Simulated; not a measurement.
# CH₅FSeSi: single points with varied inputs

How do the results and run time of CH₅FSeSi respond when the settings are drawn wide?

Program: an electronic-structure code, Gaussian basis. Level of theory: the settings change from run to run. These are calculated values, not measurements.

**1. The relaxed structure**

An earlier PBE0-D4 in a triple-zeta def2 set relaxation fixed the geometry.

9 atoms, charge 0, spin multiplicity 1.

Atoms are counted from 1 here; the program's logs count them from 0.

Bond lengths: C1–Si2 1.852 Å, C1–H5 1.092 Å, C1–H6 1.092 Å, C1–H7 1.093 Å, Si2–F3 1.602 Å, Si2–Se4 2.267 Å, Si2–H8 1.482 Å, Se4–H9 1.469 Å. Angles: Si2–C1–H5 110.4°, Si2–C1–H6 110.8°, Si2–C1–H7 110.2°, H5–C1–H6 108.4°, H5–C1–H7 108.8°, H6–C1–H7 108.3°, C1–Si2–F3 107.7°, C1–Si2–Se4 112.6°, C1–Si2–H8 113.7°, F3–Si2–Se4 110.8°, F3–Si2–H8 107.2°, Se4–Si2–H8 104.7°, Si2–Se4–H9 92.9°.

**2. B2PLYP/cc-pVTZ**

This run has high accuracy.

in.yaml reads:

```yaml
crystal:
  periodic: [false, false, false]
  atoms:
    - {symbol: C, position_ang: [0.022030, 0.604538, -1.003141]}
    - {symbol: Si, position_ang: [0.411300, -0.676643, 0.275969]}
    - {symbol: F, position_ang: [1.817020, -0.289748, 0.939320]}
    - {symbol: Se, position_ang: [-1.205530, -0.851333, 1.856059]}
    - {symbol: H, position_ang: [-0.903314, 0.352058, -1.524766]}
    - {symbol: H, position_ang: [-0.098985, 1.587936, -0.543223]}
    - {symbol: H, position_ang: [0.832299, 0.665769, -1.734165]}
    - {symbol: H, position_ang: [0.547806, -2.045014, -0.275270]}
    - {symbol: H, position_ang: [-1.334127, 0.606136, 1.992217]}
basis:
  gaussian: {orbitals: cc-pVTZ}
hamiltonian: {xc: {name: B2PLYP}}
accuracy: high
```

On the command line:

```
dft run in.yaml --threads 4 --pin off --events-out ev --progress --plain --max-ram 10444MiB
```

What it wrote:

```text
Functional definition: B2PLYP
  name "B2PLYP"
  cite "Grimme, J. Chem. Phys. 124, 034108 (2006) doi:10.1063/1.2148954"
  cite "Becke, Phys. Rev. A 38, 3098 (1988) doi:10.1103/PhysRevA.38.3098"
  cite "Lee, Yang & Parr, Phys. Rev. B 37, 785 (1988) doi:10.1103/PhysRevB.37.785"
  parameter a = 0.53
  parameter c = 0.27
  exchange = (1 - a)*b88_x + a*exact_x
  correlation = (1 - c)*lyp_c + c*(mp2_os + mp2_ss)
3588 factors; integrals over basis functions are off by at most 4.2e-9 eV
mean field evaluation 1: about -77041.1720 eV, gradient 4.5e1 eV
mean field evaluation 2: about -77041.3167 eV, gradient 4.5e1 eV
mean field evaluation 4: about -77045.2187 eV, gradient 4.4e0 eV
mean field evaluation 8: about -77045.2549 eV, gradient 2.3e-1 eV
mean field evaluation 16: about -77045.2550 eV, gradient 5.4e-5 eV
mean field -77045.25504133 eV, -2831.3608996193 hartree, gradient 4.7e-8 eV, S^2 0.000000; 0 other end points of the search recorded, 0 dependent functions left out
16 core orbitals not correlated: weight in the atoms' cores, before any rotation towards them, 1.000 or more for the frozen orbitals, at most 0.000 for the correlated occupied ones
reference -77045.25506825 eV, -2831.3609006088 hartree; 18, 18 occupied and 173, 173 virtual orbitals, 3588 factors
second order -25.37962624 eV of doubles, -0.00000000 eV of singles
Total energy: -77052.10756734 eV, -2831.6127253053 hartree
```

Run time: 17 s. Hardware: 4 threads of Arm Neoverse V2, shared host; peak memory 1.2 GiB.

**3. B2PLYP/aug-cc-pVDZ**

Options: atoms shaken by 0.15 Å, finite nuclei, a point charge of 1.00 e beside it, high accuracy.

in.yaml reads:

```yaml
crystal:
  periodic: [false, false, false]
  atoms:
    - {symbol: C, position_ang: [0.066794, 0.464434, -1.076232]}
    - {symbol: Si, position_ang: [0.209585, -0.758524, 0.434307]}
    - {symbol: F, position_ang: [1.861868, -0.477081, 0.818443]}
    - {symbol: Se, position_ang: [-1.086147, -0.704478, 1.858200]}
    - {symbol: H, position_ang: [-0.764430, 0.525665, -1.499905]}
    - {symbol: H, position_ang: [-0.088114, 1.511112, -0.536484]}
    - {symbol: H, position_ang: [0.836596, 0.780662, -1.584964]}
    - {symbol: H, position_ang: [0.731675, -2.480630, 0.003705]}
    - {symbol: H, position_ang: [-1.179269, 0.390562, 1.956602]}
basis:
  gaussian: {orbitals: aug-cc-pVDZ, nuclear_model: gaussian, point_charges: [{charge: 1.00, position_ang: [5.390, -0.987, -0.748]}]}
hamiltonian: {xc: {name: B2PLYP}}
accuracy: high
```

Launched as before.

What it wrote:

```text
Functional definition: B2PLYP
  name "B2PLYP"
  cite "Grimme, J. Chem. Phys. 124, 034108 (2006) doi:10.1063/1.2148954"
  cite "Becke, Phys. Rev. A 38, 3098 (1988) doi:10.1103/PhysRevA.38.3098"
  cite "Lee, Yang & Parr, Phys. Rev. B 37, 785 (1988) doi:10.1103/PhysRevB.37.785"
  parameter a = 0.53
  parameter c = 0.27
  exchange = (1 - a)*b88_x + a*exact_x
  correlation = (1 - c)*lyp_c + c*(mp2_os + mp2_ss)
3031 factors; integrals over basis functions are off by at most 4.7e-9 eV
mean field evaluation 1: about -77028.4759 eV, gradient 5.3e1 eV
mean field evaluation 2: about -77028.7301 eV, gradient 5.3e1 eV
mean field evaluation 4: about -77034.8639 eV, gradient 6.0e0 eV
mean field evaluation 8: about -77034.9393 eV, gradient 4.3e-1 eV
mean field evaluation 16: about -77034.9397 eV, gradient 2.8e-5 eV
mean field -77034.93971259 eV, -2830.9818182800 hartree, gradient 2.8e-8 eV, S^2 0.000000; 0 other end points of the search recorded, 0 dependent functions left out
16 core orbitals not correlated: weight in the atoms' cores, before any rotation towards them, 1.000 or more for the frozen orbitals, at most 0.000 for the correlated occupied ones
reference -77034.93974633 eV, -2830.9818195201 hartree; 18, 18 occupied and 120, 120 virtual orbitals, 3031 factors
second order -20.29902281 eV of doubles, -0.00000000 eV of singles
Total energy: -77040.42048249 eV, -2831.1832328590 hartree
```

Wall time 11 s (4 threads of Arm Neoverse V2, shared host); peak memory 0.82 GiB.

**4. MP2/def2-SVP**

This run has atoms shaken by 0.03 Å.

in.yaml reads:

```yaml
crystal:
  periodic: [false, false, false]
  atoms:
    - {symbol: C, position_ang: [0.001829, 0.607492, -0.979579]}
    - {symbol: Si, position_ang: [0.378574, -0.642142, 0.207986]}
    - {symbol: F, position_ang: [1.795722, -0.247505, 0.952914]}
    - {symbol: Se, position_ang: [-1.213143, -0.835414, 1.813330]}
    - {symbol: H, position_ang: [-0.962072, 0.349543, -1.559280]}
    - {symbol: H, position_ang: [-0.068964, 1.543230, -0.574121]}
    - {symbol: H, position_ang: [0.829520, 0.667947, -1.707546]}
    - {symbol: H, position_ang: [0.532479, -2.053991, -0.281190]}
    - {symbol: H, position_ang: [-1.370005, 0.615973, 1.964889]}
basis:
  gaussian: {orbitals: def2-SVP}
hamiltonian: {xc: {name: HF}}
correlation: {method: mp2}
```

Launched as before.

What it wrote:

```text
Functional definition: HF
  name "HF"
  cite "Fock, Z. Phys. 61, 126 (1930) doi:10.1007/BF01340294"
  parent pbe
  exchange = exact_x
  correlation = 0
1004 factors; integrals over basis functions are off by at most 1.2e-3 eV
mean field evaluation 1: about -76967.2664 eV, gradient 3.1e1 eV
mean field evaluation 2: about -76967.2817 eV, gradient 3.1e1 eV
mean field evaluation 4: about -76969.6854 eV, gradient 3.0e0 eV
mean field evaluation 8: about -76969.7215 eV, gradient 1.9e-1 eV
mean field -76969.72170264 eV, -2828.5851006209 hartree, gradient 7.9e-7 eV, S^2 0.000000; 0 other end points of the search recorded, 0 dependent functions left out
16 core orbitals not correlated: weight in the atoms' cores, before any rotation towards them, 1.000 or more for the frozen orbitals, at most 0.000 for the correlated occupied ones
reference -76969.72170264 eV, -2828.5851006209 hartree; 18, 18 occupied and 69, 69 virtual orbitals, 1004 factors
second order -18.10921430 eV of doubles, -0.00000000 eV of singles
Total energy: -76987.83091694 eV, -2829.2506019715 hartree
```

It took 0.65 s on 4 threads of Arm Neoverse V2, shared host.

**5. HF/aug-pcseg-2**

Options: unrestricted orbitals, density fitting with cc-pVTZ-jkfit.

in.yaml reads:

```yaml
crystal:
  periodic: [false, false, false]
  atoms:
    - {symbol: C, position_ang: [0.022030, 0.604538, -1.003141]}
    - {symbol: Si, position_ang: [0.411300, -0.676643, 0.275969]}
    - {symbol: F, position_ang: [1.817020, -0.289748, 0.939320]}
    - {symbol: Se, position_ang: [-1.205530, -0.851333, 1.856059]}
    - {symbol: H, position_ang: [-0.903314, 0.352058, -1.524766]}
    - {symbol: H, position_ang: [-0.098985, 1.587936, -0.543223]}
    - {symbol: H, position_ang: [0.832299, 0.665769, -1.734165]}
    - {symbol: H, position_ang: [0.547806, -2.045014, -0.275270]}
    - {symbol: H, position_ang: [-1.334127, 0.606136, 1.992217]}
basis:
  gaussian: {orbitals: aug-pcseg-2, fitting: {mean_field: cc-pVTZ-jkfit}}
magnetization: {spin_polarized: true, initial_magnetization: 0}
hamiltonian: {xc: {name: HF}}
output: {forces: true}
```

The command is unchanged.

What it wrote:

```text
Functional definition: HF
  name "HF"
  cite "Fock, Z. Phys. 61, 126 (1930) doi:10.1007/BF01340294"
  parent pbe
  exchange = exact_x
  correlation = 0
636 factors; integrals over basis functions are off by at most 8.2e-1 eV
mean field evaluation 1: about -76983.0600 eV, gradient 2.6e1 eV
mean field evaluation 2: about -76985.5320 eV, gradient 1.3e1 eV
mean field evaluation 4: about -76986.1657 eV, gradient 8.0e-1 eV
mean field -76986.17009329 eV, -2829.1895678279 hartree, gradient 1.7e-5 eV, S^2 0.000000; 0 other end points of the search recorded, 0 dependent functions left out
the calculation of the forces begins
reference -76986.17009329 eV, -2829.1895678279 hartree; 34, 34 occupied and 282, 282 virtual orbitals, 636 factors
Total energy: -76986.17009329 eV, -2829.1895678279 hartree
Atom 0 at     0.022030     0.604538    -1.003141 Å, force    -0.072737     0.256522    -0.245696 eV/Å
Atom 1 at     0.411300    -0.676643     0.275969 Å, force     0.909885    -0.232287     0.147927 eV/Å
Atom 2 at     1.817020    -0.289748     0.939320 Å, force    -0.768824    -0.197032    -0.339746 eV/Å
Atom 3 at    -1.205530    -0.851333     1.856059 Å, force    -0.101969     0.382359     0.143540 eV/Å
Atom 4 at    -0.903314     0.352058    -1.524766 Å, force     0.268063     0.092146     0.124090 eV/Å
Atom 5 at    -0.098985     1.587936    -0.543223 Å, force     0.035399    -0.260448    -0.155888 eV/Å
Atom 6 at     0.832299     0.665769    -1.734165 Å, force    -0.238766    -0.005658     0.197090 eV/Å
Atom 7 at     0.547806    -2.045014    -0.275270 Å, force     0.022510     0.258548     0.066461 eV/Å
Atom 8 at    -1.334127     0.606136     1.992217 Å, force    -0.053560    -0.294151     0.062224 eV/Å
Dipole moment:    -0.165088     0.190445    -0.343864 e Å
```

It took 3.9 s on 4 threads of Arm Neoverse V2, shared host; peak memory 0.77 GiB.

Largest force 0.951 eV/Å, dipole 2.05 D, ⟨S²⟩ 0.000.

**6. PBE0/cc-pVTZ**

Set apart from the defaults: unrestricted orbitals, atoms shaken by 0.08 Å, D3(BJ) dispersion, high accuracy.

in.yaml reads:

```yaml
crystal:
  periodic: [false, false, false]
  atoms:
    - {symbol: C, position_ang: [0.090693, 0.595555, -1.011381]}
    - {symbol: Si, position_ang: [0.390367, -0.718409, 0.253088]}
    - {symbol: F, position_ang: [1.789887, -0.326589, 0.984208]}
    - {symbol: Se, position_ang: [-1.255825, -0.732381, 1.905972]}
    - {symbol: H, position_ang: [-1.034797, 0.430068, -1.704080]}
    - {symbol: H, position_ang: [-0.116773, 1.655711, -0.509110]}
    - {symbol: H, position_ang: [0.773882, 0.660479, -1.572411]}
    - {symbol: H, position_ang: [0.514565, -2.041312, -0.207568]}
    - {symbol: H, position_ang: [-1.393404, 0.620947, 2.006896]}
basis:
  gaussian: {orbitals: cc-pVTZ}
magnetization: {spin_polarized: true, initial_magnetization: 0}
hamiltonian: {xc: {name: PBE0}, dispersion: d3bj}
accuracy: high
output: {forces: true}
```

Launched as before.

What it wrote:

```text
Functional definition: PBE0
  name "PBE0"
  cite "Adamo & Barone, J. Chem. Phys. 110, 6158 (1999) doi:10.1063/1.478522"
  cite "Perdew, Burke & Ernzerhof, Phys. Rev. Lett. 77, 3865 (1996) doi:10.1103/PhysRevLett.77.3865"
  parent pbe
  parameter a = 0.25
  parameter kappa = 0.804
  parameter beta = 0.06672455060314922
  exchange = (1 - a)*pbe_x(kappa = kappa, mu = beta*pi^2/3) + a*exact_x
  correlation = pbe_c(beta = beta)
3563 factors; integrals over basis functions are off by at most 4.4e-9 eV
mean field evaluation 1: about -77044.9689 eV, gradient 4.0e1 eV
mean field evaluation 2: about -77040.9000 eV, gradient 4.9e1 eV
mean field evaluation 4: about -77051.3216 eV, gradient 2.9e0 eV
mean field evaluation 8: about -77051.4265 eV, gradient 3.6e-1 eV
mean field evaluation 16: about -77051.4271 eV, gradient 2.1e-5 eV
mean field -77051.42712499 eV, -2831.5877195103 hartree, gradient 9.9e-8 eV, S^2 0.000000; 0 other end points of the search recorded, 0 dependent functions left out
the calculation of the forces begins
reference -77051.42712779 eV, -2831.5877196130 hartree; 34, 34 occupied and 173, 173 virtual orbitals, 3563 factors
Total energy: -77051.60563299 eV, -2831.5942795581 hartree
Atom 0 at     0.090693     0.595555    -1.011381 Å, force   -13.592366     0.973325     6.812827 eV/Å
Atom 1 at     0.390367    -0.718409     0.253088 Å, force    -0.494709     1.950234     1.714770 eV/Å
Atom 2 at     1.789887    -0.326589     0.984208 Å, force    -0.274344    -0.172053    -0.341111 eV/Å
Atom 3 at    -1.255825    -0.732381     1.905972 Å, force     0.599313    -3.170558    -0.646068 eV/Å
Atom 4 at    -1.034797     0.430068    -1.704080 Å, force     3.580526     0.212721     2.161274 eV/Å
Atom 5 at    -0.116773     1.655711    -0.509110 Å, force     0.591148    -2.312656    -0.882810 eV/Å
Atom 6 at     0.773882     0.660479    -1.572411 Å, force     9.673485     1.079794    -8.307744 eV/Å
Atom 7 at     0.514565    -2.041312    -0.207568 Å, force     0.080542    -1.494063    -0.577448 eV/Å
Atom 8 at    -1.393404     0.620947     2.006896 Å, force    -0.163594     2.933257     0.066310 eV/Å
Dipole moment:    -0.110536     0.176030    -0.416419 e Å
```

Run time: 27 s. Hardware: 4 threads of Arm Neoverse V2, shared host; peak memory 1.5 GiB.

Largest force 15.235 eV/Å, dipole 2.24 D, ⟨S²⟩ 0.000.

[end of part 1 of 2]
